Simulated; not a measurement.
# HfN: energy landscapes

The task, for HfN: disturb the structure and relax it again and break the symmetry and see whether a relaxation comes back.

Computed with an electronic-structure code (DFT PBEsol, scalar-relativistic, plane waves, PAW, unless a step's input says otherwise).

1 further run of the same task is left out (set aside as unsound or not needed).

## 1. The starting structure

Symmetry: Fm-3m, No. 225, cubic system. Conventional cell: a = 4.502 Å, b = 4.502 Å, c = 4.502 Å, α = 90.00°, β = 90.00°, γ = 90.00°. Around Hf (site symmetry m-3m) lie 6 N at 2.25 Å. N (site symmetry m-3m) is surrounded by 6 Hf at 2.25 Å.

Structure file:

```
CELL_PARAMETERS angstrom
0.00000 2.25078 2.25078
2.25078 0.00000 2.25078
2.25078 2.25078 0.00000
ATOMIC_POSITIONS crystal
Hf 0.00000 0.00000 0.00000
N 0.50000 0.50000 0.50000
```

This cell was relaxed beforehand with the same method: volume 11.40 Å³/atom, gap on the mesh none (metal).

## 2. The reference: the undisturbed cell on the scan's mesh

File input.yaml:

```yaml
crystal:
  lattice:
    - [0.0, 2.2507757578, 2.2507757578]
    - [2.2507757578, 0.0, 2.2507757578]
    - [2.2507757578, 2.2507757578, 0.0]
  atoms:
    - { symbol: Hf, position: [0.0, 0.0, 0.0] }
    - { symbol: "N", position: [0.5, 0.5, 0.5] }
basis:
  ecutwfc: 420
kpoints:
  mp_grid: { grid: [14, 14, 14] }
hamiltonian:
  xc: pbesol
scf:
  occupations: { method: gaussian, width: 0.15 }
output:
  forces: true
  stress: true
  eigenvalues: true
  write_density: true
  write_potential: true
  elf: true
  volumetric_format: npy
```

Command:

```bash
$ dft run input.yaml --threads 1 --pin off --max-ram 2560MiB --backend cpu --events-out ev --progress --plain --runs-dir out
```

The program printed, cut to the lines that bear on the results:

```text
Warning: RAYON_NUM_THREADS=1 ignored (pool sized by the plan → 1); use --threads N
[...]
Pseudopotentials: kind: paw
Pseudopotential: Hf, paw, valence charge 26, recommended cutoff 420 eV (normal), Hf.paw
Pseudopotential: N, paw, valence charge 5, recommended cutoff 420 eV (normal), N.paw
Functional definition: PBEsol
[...]
Crystal: 2 atoms, lattice volume = 22.805 Å³
Basis set: ecut = 420 eV, 459 PW (Γ), exchange–correlation on 48×48×48 points (8 copies of the dense FFT grid, shifted against one another)
Bands: 20, of which v1, the nominal top of the filled ones, is band 16 counted from 1 (15 counted from 0)
Symmetry: 48 space group operations
Space group: Fm-3m (ITA 225), of the structure as read, at distance tolerance 2.8e-5 Å
[...]
SCF converged after 7 iterations
Free energy (F): -15980.249405 eV
[...]
E sigma→0 (E₀):  -15980.245155 eV
Entropy (-TS):   -0.008499 eV (-4.249 meV/atom)
Fermi energy:    23.969839 eV
[...]
--- Forces (eV/Å), atoms counted from 1 ---
  atom   1  Hf    -0.00000000    -0.00000000    -0.00000000
  atom   2  N      0.00000000    -0.00000000     0.00000000
[...]
--- Stress (GPa, compression-positive) ---
        0.045196       0.000000       0.000000
        0.000000       0.045196       0.000000
       -0.000000      -0.000000       0.045196
  P = ⅓ Tr σ = 0.0452 GPa (0.452 kbar)
--- Band table (eV; the first three rows and the last of 104) ---
  k-point 0: bands = ["-38.6613", "-7.0631", "-7.0631", "-7.0631", "6.4516", "11.3909", "11.3909", "11.3909", "11.4272", "11.5312", "11.5312", "11.5312", "21.0613", "21.0613", "21.0613", "23.5687", "23.5687", "23.5687", "25.8467", "25.9181"]
[...]
```

Run time: 4.4 s. Hardware: 1 thread of Arm Neoverse V1, shared host; peak memory 0.33 GiB.

The maps below are laid out on this run's own conventional cell (a, b, c = 4.502, 4.502, 4.502 Å).

Density in a lattice plane of the grid's cell (edges 4.50 and 4.50 Å, at 0.000 of the third edge), which holds Hf and N.

Values in e/Å³, 12 rows by 12 columns:
```
19.28 10.51  2.15  0.45  0.76  2.02  2.97  2.02  0.76  0.45  2.15 10.52
 3.76  2.15  0.59  0.26  0.39  0.76  1.06  0.76  0.39  0.26  0.59  2.15
 0.61  0.45  0.26  0.20  0.26  0.45  0.61  0.45  0.26  0.20  0.26  0.45
 1.06  0.76  0.39  0.26  0.59  2.15  3.76  2.15  0.59  0.26  0.39  0.76
 2.97  2.02  0.76  0.45  2.15 10.51 19.28 10.52  2.15  0.45  0.76  2.02
 3.49  2.97  1.06  0.61  3.76 19.28 35.47 19.28  3.76  0.61  1.06  2.97
 2.97  2.02  0.76  0.45  2.15 10.52 19.28 10.51  2.15  0.45  0.76  2.02
 1.06  0.76  0.39  0.26  0.59  2.15  3.76  2.15  0.59  0.26  0.39  0.76
 0.61  0.45  0.26  0.20  0.26  0.45  0.61  0.45  0.26  0.20  0.26  0.45
 3.76  2.15  0.59  0.26  0.39  0.76  1.06  0.76  0.39  0.26  0.59  2.15
19.28 10.52  2.15  0.45  0.76  2.02  2.97  2.02  0.76  0.45  2.15 10.51
35.47 19.28  3.76  0.61  1.06  2.97  3.49  2.97  1.06  0.61  3.76 19.28
```
Columns run along the first of these edges and rows up along the second, over one cell in 12 and 12 even steps from the bottom left corner. Atoms in the plane (fractional): Hf at (0.00, 0.00), Hf at (0.50, 0.50), N at (0.00, 0.50), N at (0.50, 0.00).

ELF in the same plane.

Values, 12 rows by 12 columns:
```
0.84 0.82 0.47 0.20 0.69 0.76 0.56 0.76 0.69 0.20 0.47 0.82
0.58 0.47 0.20 0.17 0.50 0.69 0.73 0.69 0.50 0.17 0.20 0.47
0.22 0.20 0.17 0.16 0.17 0.20 0.22 0.20 0.17 0.17 0.17 0.20
0.73 0.69 0.50 0.17 0.20 0.47 0.58 0.47 0.20 0.17 0.50 0.69
0.56 0.76 0.69 0.20 0.47 0.82 0.84 0.82 0.47 0.20 0.69 0.76
0.00 0.56 0.73 0.22 0.58 0.84 0.75 0.84 0.58 0.22 0.73 0.56
0.56 0.76 0.69 0.20 0.47 0.82 0.84 0.82 0.47 0.20 0.69 0.76
0.73 0.69 0.50 0.17 0.20 0.47 0.58 0.47 0.20 0.17 0.50 0.69
0.22 0.20 0.17 0.17 0.17 0.20 0.22 0.20 0.17 0.16 0.17 0.20
0.58 0.47 0.20 0.17 0.50 0.69 0.73 0.69 0.50 0.17 0.20 0.47
0.84 0.82 0.47 0.20 0.69 0.76 0.56 0.76 0.69 0.20 0.47 0.82
0.75 0.84 0.58 0.22 0.73 0.56 0.00 0.56 0.73 0.22 0.58 0.84
```
Columns run along the first of these edges and rows up along the second, over one cell in 12 and 12 even steps from the bottom left corner. Atoms in the plane (fractional): Hf at (0.00, 0.00), Hf at (0.50, 0.50), N at (0.00, 0.50), N at (0.50, 0.00).

Both are smooth fields of the valence electrons: close to the nuclei they are not physical.

The highest ELF values outside the cores: 0.81 in the shell around N, 0.7 Å from N.

Reference values: F = -15980.2494 eV; pressure 0.05 GPa; largest force 0.000 eV/Å; gap on the mesh none (metal).

## 3. Breaking the symmetry

All N atoms moved 0.1 Å in one direction. Displacements in the unstrained cell, with the mean shift removed:

```
atom  ux (Å)  uy (Å)  uz (Å)
 Hf1   0.026  -0.003  -0.043
  N2  -0.026   0.003   0.043
```

## 4. Single point of the disturbed structure

File input.yaml:

```yaml
crystal:
  lattice:
    - [0.0, 2.2507757578, 2.2507757578]
    - [2.2507757578, 0.0, 2.2507757578]
    - [2.2507757578, 2.2507757578, 0.0]
  atoms:
    - { symbol: Hf, position: [-0.0159586667, -0.0030620902, 0.0144366739] }
    - { symbol: "N", position: [0.5159586667, 0.5030620902, 0.4855633261] }
basis:
  ecutwfc: 420
kpoints:
  mp_grid: { grid: [14, 14, 14] }
hamiltonian:
  xc: pbesol
scf:
  occupations: { method: gaussian, width: 0.15 }
output:
  forces: true
  stress: true
  eigenvalues: true
```

Command:

```bash
$ dft run input.yaml --threads 1 --pin off --max-ram 2560MiB --backend cpu --events-out ev --progress --plain --runs-dir out
```

The program printed, cut to the lines that bear on the results:

```text
Warning: RAYON_NUM_THREADS=1 ignored (pool sized by the plan → 1); use --threads N
[...]
[... 4 set-up lines as earlier in the session ...]
[...]
Crystal: 2 atoms, lattice volume = 22.805 Å³
[...]
--- Stress (GPa, compression-positive) ---
        1.098437       0.034570       0.382462
        0.034570       0.072269      -0.053058
        0.382462      -0.053058       3.015135
  P = ⅓ Tr σ = 1.3953 GPa (13.953 kbar)
--- Band table (eV; the first three rows and the last of 1376) ---
  k-point 0: bands = ["-38.6514", "-7.0657", "-7.0553", "-7.0526", "6.4481", "11.4010", "11.4024", "11.4044", "11.4380", "11.5405", "11.5427", "11.5441", "20.8671", "20.8904", "20.9303", "23.5714", "23.7541", "23.7815", "25.8221", "25.9707"]
[...]
```

Run time: 66 s. Hardware: 1 thread of Arm Neoverse V1, shared host; peak memory 0.88 GiB.

[end of part 1 of 3]
